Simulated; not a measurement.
# LaVO3 (Pm-3m): seeking the equilibrium cell, part 2 of 4

Aim: the volume at which the pressure of LaVO3 (Pm-3m) vanishes.

DFT PBE+U (U_eff = 3.2 eV on V 3d), scalar-relativistic, plane waves, PAW.

## Step 3: The same volume, run 2

input.yaml reads:

```yaml
crystal:
  lattice:
    - [3.91, 0.0, 0.0]
    - [0.0, 3.91, 0.0]
    - [0.0, 0.0, 3.91]
  atoms:
    - { symbol: La, position: [0.0, 0.0, 0.0] }
    - { symbol: V, position: [0.5, 0.5, 0.5], spin: 2.0 }
    - { symbol: O, position: [0.5, 0.5, 0.0] }
    - { symbol: O, position: [0.0, 0.5, 0.5] }
    - { symbol: O, position: [0.5, 0.0, 0.5] }
basis:
  ecutwfc: 420
  ecutrho_ratio: 4
kpoints:
  mp_grid: { grid: [6, 6, 6] }
hamiltonian:
  xc: pbe
  hubbard: { sites: [{ species: V, l: d, u_eff: 3.25 }] }
scf:
  occupations: { method: gaussian, width: 0.05 }
  lower_state_search: "off"
output:
  forces: true
  stress: true
  eigenvalues: true
  populations: true
  hubbard: { sites: [{ species: La, l: f }, { species: V, l: d }] }
magnetization:
  spin_polarized: true
checkpoint:
  read: start.run
  write: ck
  compress: false
  write_wavefunctions: false
  write_every: 100000
```

start.run holds the state that an earlier run reached from these same starting moments.

The run is started by

```console
$ dft run input.yaml --threads 8 --pin off --max-ram 22528MiB --backend cpu --events-out ev --progress --plain --runs-dir out
```

Output:

```text
checkpoint.read: the saved state is not known to keep all of this run's symmetry; the run is made under 12 of its 48 symmetry operations, on 32 k-points of its mesh in the place of 20
Warning: RAYON_NUM_THREADS=8 ignored (pool sized by the plan → 8); use --threads N
La: projections on atomic orbitals take those of the free atom [Kr 4d10] 4f0 5s2 5p6 5d1 6s2, of charge +0.00 (hamiltonian.pseudopotentials.projection_atoms); the dataset's partial waves leave at most 1.9e-5 of an orbital's norm unspanned inside its sphere
V: projections on atomic orbitals take those of the free atom [Ne] 3s2 3p6 3d3 4s2, of charge +0.00 (hamiltonian.pseudopotentials.projection_atoms); the dataset's partial waves leave at most 5.8e-7 of an orbital's norm unspanned inside its sphere
O: projections on atomic orbitals take those of the free atom [He] 2s2 2p4, of charge +0.00 (hamiltonian.pseudopotentials.projection_atoms); the dataset's partial waves leave at most 1.9e-8 of an orbital's norm unspanned inside its sphere
Engine: dft, x86_64-unknown-linux-gnu
Pseudopotentials: kind: paw
Pseudopotential: La, paw, valence charge 11, recommended cutoff 420 eV (normal), La.paw
Pseudopotential: V, paw, valence charge 13, recommended cutoff 420 eV (normal), V.paw
Pseudopotential: O, paw, valence charge 6, recommended cutoff 420 eV (normal), O.paw
Functional definition: PBE
  parameter kappa = 0.804
  parameter beta = 0.06672455060314922
  exchange = pbe_x(kappa = kappa, mu = beta*pi^2/3)
  correlation = pbe_c(beta = beta)
Crystal: 5 atoms, lattice volume = 59.776 Å³
Basis set: ecut = 420 eV, 1189 PW (Γ), exchange–correlation on 54×54×54 points (8 copies of the dense FFT grid, shifted against one another)
Bands: 27, of which v1, the nominal top of the filled ones, is band 21 counted from 1 (20 counted from 0)
Symmetry: 12 space group operations
k-points: 32 of 216
Non-local potential: La, projectors of the file, l = 0: 3, l = 1: 2, l = 2: 2, l = 3: 3
Non-local potential: V, projectors of the file, l = 0: 3, l = 1: 2, l = 2: 3, l = 3: 1
Non-local potential: O, projectors of the file, l = 0: 2, l = 1: 2, l = 2: 1
PAW form: soft (Blöchl's): semilocal exchange-correlation on the pseudo side does not see the compensation charge
PAW one-centre angular grid: La, 590 points (default); XC on 64 Gauss nodes
PAW one-centre angular grid: V, 590 points (default); XC on 64 Gauss nodes
PAW one-centre angular grid: O, 110 points (default); XC on 64 Gauss nodes
Initial density: read from a saved state, or passed on in memory by an earlier SCF of this step, an earlier step, the calling program or the single point that the run made first
Stability of the state it starts from, as read at its close in the collinear treatment: not read negative (lowest Ritz value 0.78 of the free energy's curvature over one without interaction, by its minimisation under the symmetry group of the SCF that read it); nothing settles its magnetic order
Starting moments: Σ|m| = 2 μB on 1 of 5 sites; this step starts from the density that it was given
Initial wavefunctions: pseudopotential atomic-orbital guess
Functional: x = pbe(κ = 0.804, μ = 0.2195149727645171), c = pbe(β = 0.06672455060314922)
iter 1 solved again at ethr=3.58e-7 eV; its pass at ethr=3.10e-3 eV (dr2=1.50e-4 eV) is discarded
SCF iter   1: F=—  HF=-10869.243619 eV  |F-HF|=—  |Δ(HF+E_count)|=         —  Δρ=5.95e-4 (↑5.95e-4 ↓1.44e-4)  dr2=1.22e-4  dr2_m=4.43e-5  M=2.000 μB ∫|m|=2.065 μB  β_m=0.30  ethr=3.58e-7  ⟨swp⟩=3.2  Hψ=11409  notcnv=0
preconditioner: auto → Resta (q_TF=auto, 2.572 Å⁻¹)  ε∞=7.1  [insulator: Δε(μ)=0.161 eV  Ē_g=11.014 eV  σ=0.050 eV  W_gap=0.50  n_scr=18 (ndim 8)  ℏωp=27.2 eV  f_vac=0.000  D(μ)=0.10/eV (n_scr^D=0)  ε∞_Penn≈7.1]
spin=Collinear: Resta preconditioning applied to the charge; magnetization (m = ρ↑ − ρ↓) channel mixes plain (no charge-response kernel on spin).
SCF iter   2: F=—  HF=-10869.243720 eV  |F-HF|=—  |Δ(HF+E_count)|=   1.01e-4  Δρ=4.31e-4 (↑4.31e-4 ↓6.87e-5)  dr2=4.77e-5  dr2_m=2.51e-5  M=2.000 μB ∫|m|=2.064 μB  β_m=0.64  ethr=2.89e-7  ⟨swp⟩=2.0  Hψ=2390  notcnv=0
preconditioner: auto → Kerker (q_TF=auto, 2.572 Å⁻¹)  [metal: Δε(μ)=0.000 eV  Ē_g=11.015 eV  σ=0.050 eV  W_gap=0.00  n_scr=18 (ndim 8)  ℏωp=27.2 eV  f_vac=0.000  D(μ)=0.10/eV (n_scr^D=0)]
spin=Collinear: Kerker preconditioning applied to the charge; magnetization (m = ρ↑ − ρ↓) channel mixes plain (no charge-response kernel on spin).
SCF iter   3: F=—  HF=-10869.243858 eV  |F-HF|=—  |Δ(HF+E_count)|=   1.38e-4  Δρ=1.06e-4 (↑1.06e-4 ↓1.04e-4)  dr2=1.29e-5  dr2_m=1.59e-6  M=2.000 μB ∫|m|=2.064 μB  β_m=0.63  ethr=1.14e-7  ⟨swp⟩=2.0  Hψ=3046  notcnv=0
SCF iter   4: F=—  HF=-10869.243862 eV  |F-HF|=—  |Δ(HF+E_count)|=   3.70e-6  Δρ=4.78e-5 (↑4.78e-5 ↓1.92e-5)  dr2=1.20e-6  dr2_m=3.88e-7  M=2.000 μB ∫|m|=2.063 μB  β_m=0.81  ethr=3.06e-8  ⟨swp⟩=2.1  Hψ=2932  notcnv=0
SCF iter   5: F=—  HF=-10869.243863 eV  |F-HF|=—  |Δ(HF+E_count)|=   8.51e-7  Δρ=1.39e-5 (↑1.39e-5 ↓1.38e-5)  dr2=2.64e-7  dr2_m=3.95e-8  M=2.000 μB ∫|m|=2.063 μB  β_m=0.84  ethr=2.85e-9  ⟨swp⟩=2.0  Hψ=3042  notcnv=0
SCF iter   6: F=-10869.243863 eV  HF=-10869.243863 eV  |F-HF|=1.30e-9  |Δ(HF+E_count)|=   6.17e-8  Δρ=4.66e-6 (↑4.66e-6 ↓2.42e-6)  dr2=1.50e-8  dr2_m=2.81e-9  M=2.000 μB ∫|m|=2.063 μB  ethr=2.38e-10  ⟨swp⟩=5.5  Hψ=7092  notcnv=0
SCF 1 converged in 6 iterations: F = -10869.243863 eV  dr2 = 1.50e-8
SCF converged after 6 iterations
Magnetization: 2.0000 μB (22.0000 up, 20.0000 down)
Absolute magnetization: 2.0680 μB (∫|ρ↑−ρ↓|, with the PAW one-centre terms)
Spin contamination: 0.0083 ħ² per cell (⟨S²⟩ above its minimum at these occupations)
Per-site moments (μB) at R_I (Å): [(0.03691453617154708, 1.1404748497062531), (1.4530787300977603, 0.8064375), (0.009099323875674201, 0.8064375), (0.009099323875674402, 0.8064375), (0.009099323875674201, 0.8064375)]
Free energy (F): -10869.243863 eV
Harris-Foulkes:  -10869.243863 eV  (|F-HF|=1.30e-9)
Internal energy: -10869.243732 eV  (E = F + TS)
E sigma→0 (E₀):  -10869.243798 eV
Entropy (-TS):   -0.000131 eV (-0.026 meV/atom)
Fermi energy:    14.514043 eV
--- Per-component energies (eV) ---
  E_band       = -122.616846
  E_kinetic    = 1055.825401
  E_local      = -2362.880078  (includes V_loc(G=0)·N_el)
  E_nonlocal   = 195.669746
  E_hartree    = 978.713830
  E_xc         = -492.846898
  E_vxc        = -597.715690  (∫ρ·V_xc dr)
  E_hubbard    = 1.888487  (on-site DFT+U / exact-exchange correction)
  E_vhub       = -1.615802  (the Hubbard potential's part of the band-sum identity)
  E_paw        = -7004.785483  (= ΣΔE_a)
  E_vpaw       = -369.333716  (= ΣTr[D̂ρ^β])
  E_aug_tail   = 0.007734  (compensation charges beyond the density's cutoff)
  E_ewald      = -3240.836470
  E_smearing   = -0.000131  (= −TS)
  E_closure    = 0.000000  (closes the sum)
  Σ components = -10869.243863   (vs F -10869.243863, Δ=0.00e0)
--- Forces (eV/Å), atoms counted from 1 ---
  atom   1  La     0.00000000     0.00000000     0.00000000
  atom   2  V      0.00000000     0.00000000     0.00000000
  atom   3  O      0.00000000     0.00000000     0.00000000
  atom   4  O      0.00000000    -0.00000000     0.00000000
  atom   5  O      0.00000000     0.00000000     0.00000000
  max |Σ_I F_I| component: 9.68e-29 eV/Å
--- Stress (GPa, compression-positive) ---
        6.239409       1.382625      -1.382625
        1.382625       6.239409      -1.382625
       -1.382625      -1.382625       6.239409
  P = ⅓ Tr σ = 6.2394 GPa (62.394 kbar)
--- Band table (eV; the first three rows and the last of 64) ---
  k-point 0 ↑: bands = ["-51.0762", "-25.1745", "-24.8582", "-24.8582", "-18.8235", "-5.3448", "-4.2007", "-4.2007", "-2.3738", "-2.3398", "-2.3398", "9.0682", "9.1346", "9.1346", "10.5473", "10.5473", "10.5719", "11.6018", "11.6018", "11.8241", "11.8241", "11.8518", "14.3645", "15.2145", "15.2145", "16.0662", "16.2624"]
[... 3 lines left out ...]
Occupation matrices written to <dir>
--- Löwdin populations: 5 sites ---
  site symbol       q [e]    m [muB]
     0     La     10.0410     0.0841
     1      V     11.6770     1.8729
     2      O      6.7149     0.0096
     3      O      6.7149     0.0096
     4      O      6.7149     0.0096
  spilling = 0.003265 (of n_electrons = 42.000000)
--- Occupation matrices: 2 shells (run DFT+U table (all-electron-ortho-atomic); ε = 6.22e-3) ---
  La0 f_4F: site group Oh (m-3m)
  La0 f_4F up     Tr n = 0.1463  λ = 0.009 0.013 0.013 0.019 0.029 0.029 0.033  [4× xyz 0.25 (T1u 0.75) T1u(0.75) | 3× z(x2-y2) 0.33 (T2u 1.00) T2u(1.00)]
  La0 f_4F dn     Tr n = 0.1164  λ = 0.009 0.009 0.009 0.010 0.027 0.027 0.027  [4× xyz 0.25 (T1u 0.75) T1u(0.75) | 3× z(x2-y2) 0.33 (T2u 1.00) T2u(1.00)]
  V1 d_3D: site group Oh (m-3m)
  V1 d_3D up     Tr n = 2.5919  λ = 0.147 0.253 0.253 0.969 0.969  [xz 0.33 (T2g 1.00) T2g(1.00) | 2× z2 0.50 (Eg 0.99) Eg(0.99) | 2× xz 0.33 (T2g 0.99) T2g(0.99)]
  V1 d_3D dn     Tr n = 0.7268  λ = 0.086 0.086 0.105 0.225 0.225  [2× xz 0.33 (T2g 1.00) T2g(1.00) | xz 0.33 (T2g 1.00) T2g(1.00) | 2× z2 0.50 (Eg 1.00) Eg(1.00)]
  Tr n, λ and their labels are of the run-group-symmetrised matrices; stabiliser: 12 of 96 elements of G0×{1,Θ} (closed), max defect 1.6e-15 at τ = 1.3e-3
```

Run time: 1.9 s. Hardware: 8 threads of Intel Xeon 6975P-C (Granite Rapids), shared host; peak memory 0.71 GiB.

This gives: volume 11.955 Å³/atom, pressure 6.24 GPa, no gap, moments in the atoms' spheres V 1.45 μB.

## Step 4: A new volume, run 3

input.yaml reads:

```yaml
crystal:
  lattice:
    - [3.9634787489, 0.0, 0.0]
    - [0.0, 3.9634787489, 0.0]
    - [0.0, 0.0, 3.9634787489]
  atoms:
    - { symbol: La, position: [0.0, 0.0, 0.0] }
    - { symbol: V, position: [0.5, 0.5, 0.5], spin: 1.6 }
    - { symbol: O, position: [0.5, 0.5, 0.0] }
    - { symbol: O, position: [0.0, 0.5, 0.5] }
    - { symbol: O, position: [0.5, 0.0, 0.5] }
basis:
  ecutwfc: 420
  ecutrho_ratio: 4
kpoints:
  mp_grid: { grid: [6, 6, 6] }
hamiltonian:
  xc: pbe
  hubbard:
    sites:
      - { species: V, l: d, u_eff: 3.25, starting_ns: start.occupation_matrices }
    ns_hold: { iters: 6 }
scf:
  occupations: { method: gaussian, width: 0.05 }
  lower_state_search: "off"
output:
  forces: true
  stress: true
  eigenvalues: true
  populations: true
  hubbard: { sites: [{ species: La, l: f }, { species: V, l: d }] }
magnetization:
  spin_polarized: true
```

The open shells start from the occupation matrices of the run at the neighbouring geometry (file start.occupation_matrices).

The run is started by

```console
$ dft run input.yaml --threads 8 --pin off --max-ram 22528MiB --backend cpu --events-out ev --progress --plain --runs-dir out
```

Output:

```text
Warning: crystal.symmetry: narrowed to the stabiliser of the occupation matrices — unitary ops 48 → 12; lowered by the specified shell (site 1, l: d); largest admitted image defect 8.9e-16, smallest excluded 5.4e-1 — at a splitting's scale: the group the occupation matrices' own texture admits
Warning: RAYON_NUM_THREADS=8 ignored (pool sized by the plan → 8); use --threads N
La: projections on atomic orbitals take those of the free atom [Kr 4d10] 4f0 5s2 5p6 5d1 6s2, of charge +0.00 (hamiltonian.pseudopotentials.projection_atoms); the dataset's partial waves leave at most 1.9e-5 of an orbital's norm unspanned inside its sphere
V: projections on atomic orbitals take those of the free atom [Ne] 3s2 3p6 3d3 4s2, of charge +0.00 (hamiltonian.pseudopotentials.projection_atoms); the dataset's partial waves leave at most 5.8e-7 of an orbital's norm unspanned inside its sphere
O: projections on atomic orbitals take those of the free atom [He] 2s2 2p4, of charge +0.00 (hamiltonian.pseudopotentials.projection_atoms); the dataset's partial waves leave at most 1.9e-8 of an orbital's norm unspanned inside its sphere
hamiltonian.hubbard.sites[].starting_ns: atoms 1 take their starting occupation matrices from start.occupation_matrices, whose run converged (SHA-256 )
[... 10 set-up lines as earlier in the session ...]
Crystal: 5 atoms, lattice volume = 62.263 Å³
Basis set: ecut = 420 eV, 1213 PW (Γ), exchange–correlation on 54×54×54 points (8 copies of the dense FFT grid, shifted against one another)
Bands: 27, of which v1, the nominal top of the filled ones, is band 21 counted from 1 (20 counted from 0)
[... 1 set-up line as earlier in the session ...]
k-points: 32 of 216
[... 8 set-up lines as earlier in the session ...]
Starting moments: Σ|m| = 1.6 μB on 1 of 5 sites
[... 2 set-up lines as earlier in the session ...]
iter 1 solved again at ethr=3.05e-3 eV; its pass at ethr=3.10e-3 eV (dr2=1.28e0 eV) is discarded
SCF iter   1: F=—  HF=-10868.817210 eV  |F-HF|=—  |Δ(HF+E_count)|=         —  Δρ=4.97e-2 (↑4.97e-2 ↓2.50e-2)  dr2=1.29e0  dr2_m=3.46e-1  M=2.000 μB ∫|m|=2.073 μB  β_m=1.00  ethr=3.05e-3  ⟨swp⟩=1.0  Hψ=8246  notcnv=0
preconditioner: auto → Resta (q_TF=auto, 2.555 Å⁻¹)  ε∞=8.0  [insulator: Δε(μ)=0.147 eV  Ē_g=10.083 eV  σ=0.050 eV  W_gap=0.63  n_scr=18 (ndim 8)  ℏωp=26.6 eV  f_vac=0.000  D(μ)=0.17/eV (n_scr^D=0)  ε∞_Penn≈8.0]
spin=Collinear: Resta preconditioning applied to the charge; magnetization (m = ρ↑ − ρ↓) channel mixes plain (no charge-response kernel on spin).
SCF iter   2: F=—  HF=-10869.013231 eV  |F-HF|=—  |Δ(HF+E_count)|=   1.96e-1  Δρ=2.17e-2 (↑2.17e-2 ↓1.63e-2)  dr2=4.01e-1  dr2_m=1.25e-2  M=2.000 μB ∫|m|=2.083 μB  β_m=1.00  ethr=3.05e-3  ⟨swp⟩=2.4  Hψ=3165  notcnv=0
SCF iter   3: F=—  HF=-10869.134583 eV  |F-HF|=—  |Δ(HF+E_count)|=   1.21e-1  Δρ=1.15e-2 (↑1.15e-2 ↓9.64e-3)  dr2=1.39e-1  dr2_m=2.04e-3  M=2.000 μB ∫|m|=2.080 μB  β_m=1.00  ethr=9.56e-4  ⟨swp⟩=2.5  Hψ=2520  notcnv=0  defer=7
SCF iter   4: F=—  HF=-10869.215829 eV  |F-HF|=—  |Δ(HF+E_count)|=   8.12e-2  Δρ=3.26e-3 (↑3.26e-3 ↓2.27e-3)  dr2=8.07e-3  dr2_m=3.50e-4  M=2.000 μB ∫|m|=2.077 μB  β_m=0.30  ethr=3.31e-4  ⟨swp⟩=2.8  Hψ=3713  notcnv=0  defer=33
SCF iter   5: F=—  HF=-10869.248758 eV  |F-HF|=—  |Δ(HF+E_count)|=   3.29e-2  Δρ=1.52e-3 (↑1.52e-3 ↓1.21e-3)  dr2=2.11e-3  dr2_m=1.01e-4  M=2.000 μB ∫|m|=2.076 μB  β_m=1.00  ethr=1.92e-5  ⟨swp⟩=2.4  Hψ=3151  notcnv=0  defer=53
SCF iter   6: F=—  HF=-10869.265564 eV  |F-HF|=—  |Δ(HF+E_count)|=   1.68e-2  Δρ=4.98e-4 (↑4.98e-4 ↓4.69e-4)  dr2=3.22e-4  dr2_m=5.19e-6  M=2.000 μB ∫|m|=2.075 μB  β_m=1.00  ethr=5.03e-6  ⟨swp⟩=2.3  Hψ=3438  notcnv=0  defer=53
SCF iter   7: F=—  HF=-10869.273097 eV  |F-HF|=—  |Δ(HF+E_count)|=   7.53e-3  Δρ=2.29e-4 (↑2.29e-4 ↓2.14e-4)  dr2=5.30e-5  dr2_m=1.52e-6  M=2.000 μB ∫|m|=2.073 μB  β_m=0.30  ethr=7.66e-7  ⟨swp⟩=2.0  Hψ=3057  notcnv=0  defer=53
Mixer restart at iter 7: flushing history
SCF iter   8: F=—  HF=-10869.276984 eV  |F-HF|=—  |Δ(HF+E_count)|=         —  Δρ=1.41e-4 (↑1.41e-4 ↓8.52e-5)  dr2=8.70e-6  dr2_m=3.36e-6  M=2.000 μB ∫|m|=2.073 μB  β_m=1.00  ethr=1.26e-7  ⟨swp⟩=2.0  Hψ=3071  notcnv=0  defer=53
SCF iter   9: F=—  HF=-10869.278893 eV  |F-HF|=—  |Δ(HF+E_count)|=   1.91e-3  Δρ=1.08e-4 (↑1.08e-4 ↓5.86e-5)  dr2=4.06e-6  dr2_m=1.22e-6  M=2.000 μB ∫|m|=2.072 μB  β_m=0.30  ethr=2.07e-8  ⟨swp⟩=2.3  Hψ=3032  notcnv=0  defer=53
Mixer restart at iter 9: flushing history
spin-set hold released at iteration 9 (settled: charge residual and site-moment steps within their bounds): the magnetisation degrees of freedom join the quasi-Newton model from the next iteration; the mixer history was flushed
SCF iter  10: F=—  HF=-10869.279881 eV  |F-HF|=—  |Δ(HF+E_count)|=   9.88e-4  Δρ=1.19e-4 (↑1.19e-4 ↓4.72e-5)  dr2=3.51e-6  dr2_m=1.97e-6  M=2.000 μB ∫|m|=2.072 μB  β_m=0.65  ethr=9.67e-9  ⟨swp⟩=2.2  Hψ=3048  notcnv=0  defer=53
SCF iter  11: F=—  HF=-10869.280920 eV  |F-HF|=—  |Δ(HF+E_count)|=   1.04e-3  Δρ=8.41e-5 (↑8.41e-5 ↓4.32e-5)  dr2=1.95e-6  dr2_m=1.47e-6  M=2.000 μB ∫|m|=2.070 μB  β_m=0.82  ethr=8.35e-9  ⟨swp⟩=3.0  Hψ=3666  notcnv=0  defer=53
SCF iter  12: F=—  HF=-10869.280927 eV  |F-HF|=—  |Δ(HF+E_count)|=   6.84e-6  Δρ=5.00e-5 (↑5.00e-5 ↓9.36e-6)  dr2=9.18e-7  dr2_m=3.49e-7  M=2.000 μB ∫|m|=2.070 μB  β_m=0.91  ethr=4.64e-9  ⟨swp⟩=2.1  Hψ=3082  notcnv=0  defer=56
SCF iter  13: F=—  HF=-10869.280928 eV  |F-HF|=—  |Δ(HF+E_count)|=   1.34e-6  Δρ=1.62e-5 (↑1.46e-5 ↓1.62e-5)  dr2=4.01e-7  dr2_m=2.18e-8  M=2.000 μB ∫|m|=2.069 μB  β_m=0.90  ethr=2.18e-9  ⟨swp⟩=2.3  Hψ=3032  notcnv=0  defer=56
SCF iter  14: F=—  HF=-10869.280928 eV  |F-HF|=—  |Δ(HF+E_count)|=   1.09e-9  Δρ=1.08e-5 (↑1.08e-5 ↓7.90e-6)  dr2=1.62e-7  dr2_m=3.96e-9  M=2.000 μB ∫|m|=2.069 μB  β_m=0.75  ethr=9.55e-10  ⟨swp⟩=2.0  Hψ=2850  notcnv=0  defer=56
SCF iter  15: F=-10869.280928 eV  HF=-10869.280928 eV  |F-HF|=5.24e-10  |Δ(HF+E_count)|=   3.37e-8  Δρ=1.76e-6 (↑1.76e-6 ↓9.25e-7)  dr2=2.51e-9  dr2_m=5.41e-10  M=2.000 μB ∫|m|=2.069 μB  ethr=2.38e-10  ⟨swp⟩=7.7  Hψ=6526  notcnv=0
SCF 1 converged in 15 iterations: F = -10869.280928 eV  dr2 = 2.51e-9
SCF converged after 15 iterations
Magnetization: 2.0000 μB (22.0000 up, 20.0000 down)
Absolute magnetization: 2.0744 μB (∫|ρ↑−ρ↓|, with the PAW one-centre terms)
Spin contamination: 0.0084 ħ² per cell (⟨S²⟩ above its minimum at these occupations)
Per-site moments (μB) at R_I (Å): [(0.03279034746396445, 1.1560736139298349), (1.4807058826366117, 0.817467491960625), (0.00733974139825367, 0.817467491960625), (0.007339741398253792, 0.817467491960625), (0.007339741398253774, 0.817467491960625)]
Free energy (F): -10869.280928 eV
Harris-Foulkes:  -10869.280928 eV  (|F-HF|=5.24e-10)
Internal energy: -10869.280809 eV  (E = F + TS)
E sigma→0 (E₀):  -10869.280868 eV
Entropy (-TS):   -0.000120 eV (-0.024 meV/atom)
Fermi energy:    13.686886 eV
--- Per-component energies (eV) ---
  E_band       = -149.397653
  E_kinetic    = 1050.943749
  E_local      = -2419.566381  (includes V_loc(G=0)·N_el)
  E_nonlocal   = 195.180335
  E_hartree    = 995.015261
  E_xc         = -491.524817
  E_vxc        = -595.889446  (∫ρ·V_xc dr)
  E_hubbard    = 1.836523  (on-site DFT+U / exact-exchange correction)
  E_vhub       = -1.676695  (the Hubbard potential's part of the band-sum identity)
  E_paw        = -7004.064844  (= ΣΔE_a)
  E_vpaw       = -368.425564  (= ΣTr[D̂ρ^β])
  E_aug_tail   = 0.007614  (compensation charges beyond the density's cutoff)
  E_ewald      = -3197.108248
  E_smearing   = -0.000120  (= −TS)
  E_closure    = 0.000000  (closes the sum)
  Σ components = -10869.280928   (vs F -10869.280928, Δ=0.00e0)
--- Specified on-site occupations, and those of the state reported ---
  electrons in the specified blocks: 3.3187 specified, 3.2921 found
  site 1 (l=d) ↑: largest change of an orbital's occupation 0.0070; electrons 2.5919 specified, 2.5859 found; spectral distance 0.0114
  site 1 (l=d) ↓: largest change of an orbital's occupation 0.0057; electrons 0.7268 specified, 0.7062 found; spectral distance 0.0096
--- Forces (eV/Å), atoms counted from 1 ---
  atom   1  La    -0.00000000     0.00000000    -0.00000000
  atom   2  V      0.00000000     0.00000000     0.00000000
  atom   3  O      0.00000000     0.00000000     0.00000000
  atom   4  O      0.00000000    -0.00000000     0.00000000
  atom   5  O      0.00000000     0.00000000     0.00000000
  max |Σ_I F_I| component: 1.44e-28 eV/Å
--- Stress (GPa, compression-positive) ---
       -1.237190       1.208330      -1.208330
        1.208330      -1.237190      -1.208330
       -1.208330      -1.208330      -1.237190
  P = ⅓ Tr σ = -1.2372 GPa (-12.372 kbar)
--- Band table (eV; the first three rows and the last of 64) ---
  k-point 0 ↑: bands = ["-51.8758", "-25.9501", "-25.6363", "-25.6363", "-19.6222", "-5.8085", "-4.6992", "-4.6992", "-3.1547", "-3.1231", "-3.1231", "8.4975", "8.5615", "8.5615", "10.0248", "10.0248", "10.0483", "10.8772", "10.8772", "11.1921", "11.1921", "11.2185", "13.7107", "14.5402", "14.5402", "15.2178", "15.3935"]
[... 3 lines left out ...]
Occupation matrices written to <dir>
--- Löwdin populations: 5 sites ---
  site symbol       q [e]    m [muB]
     0     La     10.0020     0.0746
     1      V     11.6562     1.8881
     2      O      6.7333     0.0078
     3      O      6.7333     0.0078
     4      O      6.7333     0.0078
  spilling = 0.003379 (of n_electrons = 42.000000)
--- Occupation matrices: 2 shells (run DFT+U table (all-electron-ortho-atomic); ε = 2.59e-3) ---
  La0 f_4F: site group Oh (m-3m)
  La0 f_4F up     Tr n = 0.1392  λ = 0.008 0.012 0.012 0.017 0.028 0.028 0.032  [z3 0.33 (T1u 1.00) T1u(1.00) | 2× z3 0.33 (T1u 1.00) T1u(1.00) | xyz 1.00 (A2u 1.00) A2u(1.00) | 2× z(x2-y2) 0.33 (T2u 1.00) T2u(1.00) | z(x2-y2) 0.33 (T2u 1.00) T2u(1.00)]
  La0 f_4F dn     Tr n = 0.1130  λ = 0.008 0.009 0.009 0.010 0.026 0.026 0.026  [4× xyz 0.25 (T1u 0.75) T1u(0.75) | 3× z(x2-y2) 0.33 (T2u 1.00) T2u(1.00)]
  V1 d_3D: site group Oh (m-3m)
  V1 d_3D up     Tr n = 2.5859  λ = 0.140 0.249 0.249 0.974 0.974  [xz 0.33 (T2g 1.00) T2g(1.00) | 2× z2 0.50 (Eg 0.99) Eg(0.99) | 2× xz 0.33 (T2g 0.99) T2g(0.99)]
  V1 d_3D dn     Tr n = 0.7062  λ = 0.083 0.083 0.102 0.220 0.220  [2× xz 0.33 (T2g 1.00) T2g(1.00) | xz 0.33 (T2g 1.00) T2g(1.00) | 2× z2 0.50 (Eg 1.00) Eg(1.00)]
  specified occupation → V1 d_3D up: matrix, ‖Δ‖_F = 0.0142, Tr Δ = +0.0060, displaced = 0.0159, d_λ = 0.0114; orbital distance = 0.0059
  specified occupation → V1 d_3D dn: matrix, ‖Δ‖_F = 0.0096, Tr Δ = +0.0205, displaced = 0.0103, d_λ = 0.0096; orbital distance = 0.0006
  Tr n, λ and their labels are of the run-group-symmetrised matrices; stabiliser: 12 of 96 elements of G0×{1,Θ} (closed), max defect 1.6e-15 at τ = 5.5e-4
```

Wall time 2.5 s (8 threads of Intel Xeon 6975P-C (Granite Rapids), shared host); peak memory 0.72 GiB.

Result: volume 12.453 Å³/atom, pressure -1.24 GPa, gap on the mesh 0.06 eV, moments in the atoms' spheres V 1.48 μB.

[end of part 2 of 4]
